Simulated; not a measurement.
# MgO2: energy landscapes

Aim: for MgO2, break the symmetry and see whether a relaxation comes back.

Computed with an electronic-structure code (DFT PBEsol, scalar-relativistic, plane waves, PAW, unless a step's input says otherwise).

1 further run of the same task is left out (set aside as unsound or not needed).

## 1. The system as given

Symmetry: Pa-3, No. 205, cubic system. The conventional cell has a = 4.841 Å, b = 4.841 Å, c = 4.841 Å, α = 90.00°, β = 90.00°, γ = 90.00°. Mg (site symmetry -3) has 6 O at 2.08 Å in its first shell of neighbours. O (site symmetry 3) is surrounded by 1 O at 1.48 Å and 3 Mg at 2.08 Å.

Structure file:

```xyz
12
Lattice="4.8408 0.0000 0.0000 0.0000 4.8408 0.0000 0.0000 0.0000 4.8408" Properties=species:S:1:pos:R:3 pbc="T T T"
Mg    0.0000    2.4204    2.4204
Mg    2.4204    2.4204    0.0000
Mg    2.4204    0.0000    2.4204
Mg    0.0000    0.0000    0.0000
O     1.9926    0.4278    4.4131
O     0.4278    4.4131    1.9926
O     4.4131    1.9926    0.4278
O     2.8482    2.8482    2.8482
O     1.9926    1.9926    1.9926
O     0.4278    2.8482    4.4131
O     4.4131    0.4278    2.8482
O     2.8482    4.4131    0.4278
```

It goes back to an entry of the Materials Project, which need not be the stable form.

It is the result of an earlier relaxation at this level (volume 9.45 Å³/atom; gap on the mesh: 3.97 eV).

## 2. The reference: the undisturbed cell on the scan's mesh

File input.yaml:

```yaml
crystal:
  lattice:
    - [4.8408307438, 0.0, 0.0]
    - [0.0, 4.8408307438, 0.0]
    - [0.0, 0.0, 4.8408307438]
  atoms:
    - { symbol: Mg, position: [0.0, 0.5, 0.5] }
    - { symbol: Mg, position: [0.5, 0.5, 0.0] }
    - { symbol: Mg, position: [0.5, 0.0, 0.5] }
    - { symbol: Mg, position: [0.0, 0.0, 0.0] }
    - { symbol: O, position: [0.4116319361, 0.0883680639, 0.9116319361] }
    - { symbol: O, position: [0.0883680639, 0.9116319361, 0.4116319361] }
    - { symbol: O, position: [0.9116319361, 0.4116319361, 0.0883680639] }
    - { symbol: O, position: [0.5883680639, 0.5883680639, 0.5883680639] }
    - { symbol: O, position: [0.4116319361, 0.4116319361, 0.4116319361] }
    - { symbol: O, position: [0.0883680639, 0.5883680639, 0.9116319361] }
    - { symbol: O, position: [0.9116319361, 0.0883680639, 0.5883680639] }
    - { symbol: O, position: [0.5883680639, 0.9116319361, 0.0883680639] }
basis:
  ecutwfc: 420
kpoints:
  mp_grid: { grid: [6, 6, 6] }
hamiltonian:
  xc: pbesol
scf:
  occupations: { method: gaussian, width: 0.05 }
output:
  forces: true
  stress: true
  eigenvalues: true
```

Run with:

```bash
$ dft run input.yaml --threads 2 --pin off --max-ram 5120MiB --backend cpu --events-out ev --progress --plain --runs-dir out
```

Log, cut to the lines that bear on the results:

```text
Warning: RAYON_NUM_THREADS=2 ignored (pool sized by the plan → 2); use --threads N
[...]
Pseudopotentials: kind: paw
Pseudopotential: Mg, paw, valence charge 10, recommended cutoff 420 eV (normal), Mg.paw
Pseudopotential: O, paw, valence charge 6, recommended cutoff 420 eV (normal), O.paw
Functional definition: PBEsol
[...]
Crystal: 12 atoms, lattice volume = 113.438 Å³
Basis set: ecut = 420 eV, 2205 PW (Γ), exchange–correlation on 72×72×72 points (8 copies of the dense FFT grid, shifted against one another)
Bands: 56, of which v1, the nominal top of the filled ones, is band 44 counted from 1 (43 counted from 0)
Symmetry: 24 space group operations
Space group: Pa-3 (ITA 205), of the structure as read, at distance tolerance 4.8e-5 Å
[...]
E sigma→0 (E₀):  -12135.541605 eV
Fermi energy:    8.940814 eV
[...]
--- Forces (eV/Å), atoms counted from 1 ---
  atom   1  Mg     0.00000000     0.00000000    -0.00000000
  atom   2  Mg     0.00000000    -0.00000000     0.00000000
  atom   3  Mg     0.00000000    -0.00000000    -0.00000000
  atom   4  Mg     0.00000000    -0.00000000     0.00000000
  atom   5  O     -0.00003475     0.00003475    -0.00003475
  atom   6  O      0.00003475    -0.00003475    -0.00003475
  atom   7  O     -0.00003475    -0.00003475     0.00003475
  atom   8  O      0.00003475     0.00003475     0.00003475
[...]
--- Stress (GPa, compression-positive) ---
        0.003468       0.000000       0.000000
        0.000000       0.003468       0.000000
        0.000000       0.000000       0.003468
  P = ⅓ Tr σ = 0.0035 GPa (0.035 kbar)
--- Band table (eV; the first three rows and the last of 24) ---
[...]
```

Wall time 3.5 s (2 threads of Intel Xeon Platinum 8259CL at 2.50GHz (Skylake/Cascade Lake), shared host); peak memory 0.49 GiB.

The reference gives a free energy of -12135.5416 eV, pressure 0.00 GPa, largest force 0.000 eV/Å and gap on the mesh 3.97 eV.

## 3. Breaking the symmetry

All atoms moved at random, sigma 0.05 Å a component. Displacements in the unstrained cell, with the mean shift removed:

| atom | ux (Å) | uy (Å) | uz (Å) |
| --- | --- | --- | --- |
| Mg1 | -0.001 | 0.034 | 0.032 |
| Mg2 | 0.103 | 0.013 | 0.062 |
| Mg3 | -0.028 | 0.060 | -0.061 |
| Mg4 | -0.041 | -0.005 | -0.075 |
| O5 | 0.045 | 0.014 | 0.034 |
| O6 | 0.054 | -0.044 | 0.001 |
| O7 | -0.060 | -0.054 | 0.017 |
| O8 | -0.039 | -0.079 | -0.069 |
| O9 | -0.015 | -0.007 | 0.053 |
| O10 | 0.010 | -0.055 | -0.013 |
| O11 | -0.041 | 0.051 | -0.001 |
| O12 | 0.013 | 0.071 | 0.020 |

## 4. Single point of the disturbed structure

File input.yaml:

```yaml
crystal:
  lattice:
    - [4.8408307438, 0.0, 0.0]
    - [0.0, 4.8408307438, 0.0]
    - [0.0, 0.0, 4.8408307438]
  atoms:
    - { symbol: Mg, position: [-0.000106179, 0.5070125351, 0.5066481913] }
    - { symbol: Mg, position: [0.5213128985, 0.5026874503, 0.0127422132] }
    - { symbol: Mg, position: [0.4943179935, 0.0124326366, 0.4873767881] }
    - { symbol: Mg, position: [-0.0084547948, -0.0009325042, -0.0155193662] }
    - { symbol: O, position: [0.4210083087, 0.0911699476, 0.91872571] }
    - { symbol: O, position: [0.0994366509, 0.9025645819, 0.4119060622] }
    - { symbol: O, position: [0.8991555555, 0.4004432626, 0.0918218495] }
    - { symbol: O, position: [0.5802392808, 0.5719583756, 0.57405194] }
    - { symbol: O, position: [0.4085392824, 0.4102691734, 0.4226783226] }
    - { symbol: O, position: [0.0904550454, 0.5770362466, 0.9088667985] }
    - { symbol: O, position: [0.903124313, 0.0990053879, 0.5881862888] }
    - { symbol: O, position: [0.5909716451, 0.9263529066, 0.092515202] }
basis:
  ecutwfc: 420
kpoints:
  mp_grid: { grid: [6, 6, 6] }
hamiltonian:
  xc: pbesol
scf:
  occupations: { method: gaussian, width: 0.05 }
output:
  forces: true
  stress: true
  eigenvalues: true
```

Run with:

```bash
$ dft run input.yaml --threads 2 --pin off --max-ram 5120MiB --backend cpu --events-out ev --progress --plain --runs-dir out
```

Log, cut to the lines that bear on the results:

```text
Warning: RAYON_NUM_THREADS=2 ignored (pool sized by the plan → 2); use --threads N
[...]
[... 4 set-up lines as earlier in the session ...]
[...]
Crystal: 12 atoms, lattice volume = 113.438 Å³
[...]
  atom   5  O     -1.16266115     0.77302517    -1.14222689
  atom   6  O     -1.44326270     1.20558651     0.50019003
  atom   7  O      1.68344758     0.64144655    -0.38434061
  atom   8  O      2.47809993     2.83823537     2.67613412
[...]
--- Stress (GPa, compression-positive) ---
        3.491694       2.174319       6.479210
        2.174319       2.374366       0.930448
        6.479210       0.930448       1.913096
  P = ⅓ Tr σ = 2.5931 GPa (25.931 kbar)
--- Band table (eV; the first three rows and the last of 112) ---
[...]
```

It took 25 s on 2 threads of Intel Xeon Platinum 8259CL at 2.50GHz (Skylake/Cascade Lake), shared host; peak memory 0.75 GiB.

(Continued in part 2 of 3.)
